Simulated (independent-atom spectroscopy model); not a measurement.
# CsNiI3: what X-rays and electrons would show

What would one expect for CsNiI3? Wanted: its X-ray refractive index, its electron mean free paths, its thin-foil X-ray spectrum and its attenuation of X-rays.

Program: independent-atom spectroscopy model, version 2. Model: independent atoms, textbook formulas over atomic cross sections; no chemical shifts or fine structure; level and line energies, yields and scattering factors come from tables. All values are calculated, but those marked as tabulated.

### 1 What is given

- formula: CsNiI3
- density: 5.22 g/cm³ (from a measured cell)
- molar mass: 572.31 g/mol
- atoms per volume: 27.5 per nm³

| element | atoms (%) | mass (%) |
| --- | --- | --- |
| Cs | 20.0 | 23.2 |
| Ni | 20.0 | 10.3 |
| I | 60.0 | 66.5 |

### 2 Optical constants in the X-ray range

Model: refractive index n = 1 - delta + i beta from Henke atomic scattering factors, independent atoms (rough under about 100 eV); 1/e length of the intensity, critical angle sqrt(2 delta) where beta is under 0.3 delta.

The inputs of this calculation:

```json
{
  "elements": ["Cs", "Ni", "I"],
  "counts": [1, 1, 3],
  "density": 5.22,
  "photon_energy": [89.9, 91.84, 277.0, 524.9, 532.0, 1486.7, 6930.3, 8047.8, 12398.4, 26900.0]
}
```

Units: density in g/cm³, photon_energy in eV.

Result record (digits trimmed):

```text
status: converged
delta: [0.0037113, 0.0073843, 0.0045018, 0.0011448, 0.0010898, 0.00036154, 1.8558e-05, 1.3901e-05, 5.9709e-06, 1.2412e-06]
beta: [0.056979, 0.058114, 0.0015932, 0.0004173, 0.00040247, 0.00014171, 2.9749e-06, 1.7288e-06, 3.9419e-07, 2.1309e-08]
attenuation_length [um]: [0.019261, 0.018486, 0.22357, 0.45044, 0.4608, 0.46832, 4.7856, 7.0915, 20.187, 172.12]
critical_angle [deg]: ["-", "-", "-", "-", "-", "-", 0.34907, 0.30211, 0.198, 0.090275]
electron_density [1/A^3]: 1.3292
```

The same by photon energy:

```csv
energy (eV),λ (nm),δ,β,β/δ,1/e length (μm)
89.900,13.79,0.00371,0.0570,15,0.0193
91.840,13.50,0.00738,0.0581,7.9,0.0185
277.00,4.476,0.00450,0.00159,0.35,0.224
524.90,2.362,0.00114,4.17e-04,0.36,0.450
532.00,2.331,0.00109,4.02e-04,0.37,0.461
1486.7,0.8340,3.62e-04,1.42e-04,0.39,0.468
6930.3,0.1789,1.86e-05,2.97e-06,0.16,4.79
8047.8,0.1541,1.39e-05,1.73e-06,0.12,7.09
12398,0.1000,5.97e-06,3.94e-07,0.066,20.2
26900,0.04609,1.24e-06,2.13e-08,0.017,172
```

### 3 Inelastic and elastic paths

Model: electron mean free paths: inelastic by TPP-2M with the stated gap parameter, elastic and transport from Dirac partial-wave cross sections of free atoms, attenuation length as the inelastic path times 1 - 0.738 albedo.

The inputs of this calculation:

```json
{
  "elements": ["Cs", "Ni", "I"],
  "counts": [1, 1, 3],
  "density": 5.22,
  "electron_energy": [100.0, 200.0, 300.0, 500.0, 629.0, 1400.0, 5000.0, 8120.0],
  "valence_electrons": 32,
  "tpp_gap_parameter": 0.0
}
```

Units: density in g/cm³, electron_energy in eV, tpp_gap_parameter in eV.

Result record (digits trimmed):

```text
status: converged
inelastic [nm]: [0.53631, 0.74324, 0.95036, 1.3427, 1.5833, 2.9037, 8.1451, 12.237]
elastic [nm]: [0.73863, 0.71704, 0.78551, 0.95876, 1.0668, 1.5827, 3.1804, 4.2871]
transport [nm]: [1.5346, 1.9249, 2.3115, 3.3424, 4.142, 9.9675, 54.912, 112.84]
albedo: [0.25897, 0.27856, 0.29135, 0.28659, 0.27654, 0.22559, 0.12917, 0.097832]
attenuation_length [nm]: [0.43381, 0.59045, 0.74601, 1.0587, 1.2601, 2.4202, 7.3687, 11.353]
plasmon_energy [eV]: 15.559
```

```csv
energy (eV),inelastic (nm),elastic (nm),transport (nm),3 × attenuation length (nm)
100.0,0.536,0.739,1.53,1.30
200.0,0.743,0.717,1.92,1.77
300.0,0.950,0.786,2.31,2.24
500.0,1.34,0.959,3.34,3.18
629.0,1.58,1.07,4.14,3.78
1400,2.90,1.58,9.97,7.26
5000,8.15,3.18,54.9,22.1
8120,12.2,4.29,113,34.1
```

### 4 Thin-foil X-ray spectrum

Model: thin-foil X-ray emission: photons = atoms x relativistic binary-encounter-Bethe cross section (averaged denominator) with Coster-Kronig feeding x tabulated yield and branching; no absorption or detector response; main K, L (from Ca) and M (from Gd) lines over 0.5 percent, close pairs merged.

The inputs of this calculation:

```json
{
  "elements": ["Cs", "Ni", "I"],
  "counts": [1, 1, 3],
  "density": 5.22,
  "beam_energy": 300.0,
  "range_end": 20
}
```

Units: density in g/cm³, beam_energy in keV, range_end in keV.

Result record (digits trimmed):

```text
status: converged
line_element: ["Ni", "Ni", "Ni", "Ni", "Ni", "I", "I", "Cs", "I", "I", "Cs", "I", "I", "I", "Cs", "Cs", "I", "Cs", "I", "Cs", "Cs", "Ni", "Ni"]
line_name: ["Ll", "Ln", "La1+2", "Lb1", "Lb3+4", "Ll", "Ln", "Ll", "La1+2", "Lb1", "La1+2", "Lb3+4", "Lb6", "Lb2+15", "Lb1", "Lb3+4", "Lg1", "Lb2+15", "Lg2+3", "Lg1", "Lg2+3", "Ka1+2", "Kb1+3"]
line_energy [keV]: [0.7429, 0.7601, 0.8511, 0.8683, 0.94, 3.485, 3.78, 3.7948, 3.9365, 4.2208, 4.285, 4.2918, 4.3707, 4.5075, 4.6199, 4.6904, 4.8025, 4.9352, 5.0654, 5.2806, 5.5486, 7.4723, 8.2647]
line_intensity [% of strongest]: [2.3848, 0.60541, 32.045, 8.8191, 1.7093, 3.7902, 1.2731, 1.2922, 100.0, 45.119, 33.725, 18.578, 0.81101, 14.002, 15.099, 6.0049, 6.4455, 5.1334, 3.9968, 2.3453, 1.3452, 36.276, 4.9196]
```

Spectrum (EDX); heights are relative areas.

```
   Ni Lℓ 0.7429      2.38 #
   Ni Lη 0.7601     0.605 
Ni Lα1+2 0.8511      32.0 ##########
  Ni Lβ1 0.8683      8.82 ###
Ni Lβ3+4 0.9400      1.71 #
     I Lℓ 3.485      3.79 #
     I Lη 3.780      1.27 
    Cs Lℓ 3.795      1.29 
  I Lα1+2 3.936       100 ################################
    I Lβ1 4.221      45.1 ##############
 Cs Lα1+2 4.285      33.7 ###########
  I Lβ3+4 4.292      18.6 ######
    I Lβ6 4.371     0.811 
 I Lβ2+15 4.508      14.0 ####
   Cs Lβ1 4.620      15.1 #####
 Cs Lβ3+4 4.690      6.00 ##
    I Lγ1 4.803      6.45 ##
Cs Lβ2+15 4.935      5.13 ##
  I Lγ2+3 5.065      4.00 #
   Cs Lγ1 5.281      2.35 #
 Cs Lγ2+3 5.549      1.35 
 Ni Kα1+2 7.472      36.3 ############
 Ni Kβ1+3 8.265      4.92 ##
```
(% of the strongest)

### 5 Attenuation of hard X-rays

Model: mass attenuation by the mixture rule over the Elam, Ravel and Sieber tables (photoabsorption, coherent and incoherent scattering); narrow-beam half-value layer.

The inputs of this calculation:

```json
{
  "elements": ["Cs", "Ni", "I"],
  "counts": [1, 1, 3],
  "density": 5.22,
  "photon_energy": [1.63, 6.97, 8.048, 10, 30, 50, 80, 100, 115.0, 356]
}
```

Units: density in g/cm³, photon_energy in keV.

Result record (digits trimmed):

```text
status: converged
mass_attenuation [cm^2/g]: [3327.7, 391.66, 269.78, 171.22, 8.9647, 11.563, 3.301, 1.8308, 1.276, 0.1375]
half_value_layer [mm]: [0.00039904, 0.0033904, 0.0049221, 0.0077551, 0.14812, 0.11484, 0.40227, 0.72528, 1.0407, 9.657]
photo_share [%]: [99.773, 99.039, 98.763, 98.401, 90.935, 96.195, 91.991, 88.31, 85.119, 32.789]
coherent_share [%]: [0.22638, 0.94916, 1.2175, 1.5629, 7.9281, 2.8376, 4.5655, 5.5751, 6.25, 7.1668]
incoherent_share [%]: [0.00032647, 0.012279, 0.019773, 0.036133, 1.1367, 0.96746, 3.4434, 6.1152, 8.6307, 60.044]
```

With the share that passes 1 mm:

```csv
energy (keV),μ/ρ (cm²/g),μ (1/cm),half-value layer (mm),through 1 mm
1.630,3330,17400,3.99e-04,< 1e-13
6.970,392,2040,0.00339,< 1e-13
8.048,270,1410,0.00492,< 1e-13
10.00,171,894,0.00776,< 1e-13
30.00,8.96,46.8,0.148,0.0093
50.00,11.6,60.4,0.115,0.0024
80.00,3.30,17.2,0.402,0.18
100.0,1.83,9.56,0.725,0.38
115.0,1.28,6.66,1.04,0.51
356.0,0.138,0.718,9.66,0.93
```

### 6 Summary of results

```
                               quantity                 value
                       δ, β at 26900 eV    1.24e-06, 2.13e-08
                 1/e length at 26900 eV                172 μm
                   critical angle there               0.0903°
              inelastic path at 1400 eV               2.90 nm
               attenuation length there               2.42 nm
           free-electron plasmon energy               15.6 eV
               strongest thin-foil line    I Lα1+2, 3.936 keV
half-value layer at 1.630 and 356.0 keV  3.99e-04 and 9.66 mm
```

What this shows: From 89.90 to 26900 eV the 1/e length grows by a factor of 8900. At 1400 eV, 95 % of a signal at normal exit comes from the top 7.3 nm (three attenuation lengths). Above that the inelastic path grows about as energy to the power 0.82. With the gap parameter at zero the paths are too short if the compound is an insulator. In the thin-foil spectrum the strongest is I Lα1+2 at 3.936 keV; I gives 56 % of the summed signal with 60 % of the atoms. I Lβ1 and Cs Lα1+2 lie only 64 eV apart and may overlap, as may others. Compton scattering overtakes photoabsorption between 115.0 and 356.0 keV. μ/ρ rises across an edge between 30 and 50 keV. Independent atoms give no chemical shifts, near-edge structure or detector effects.
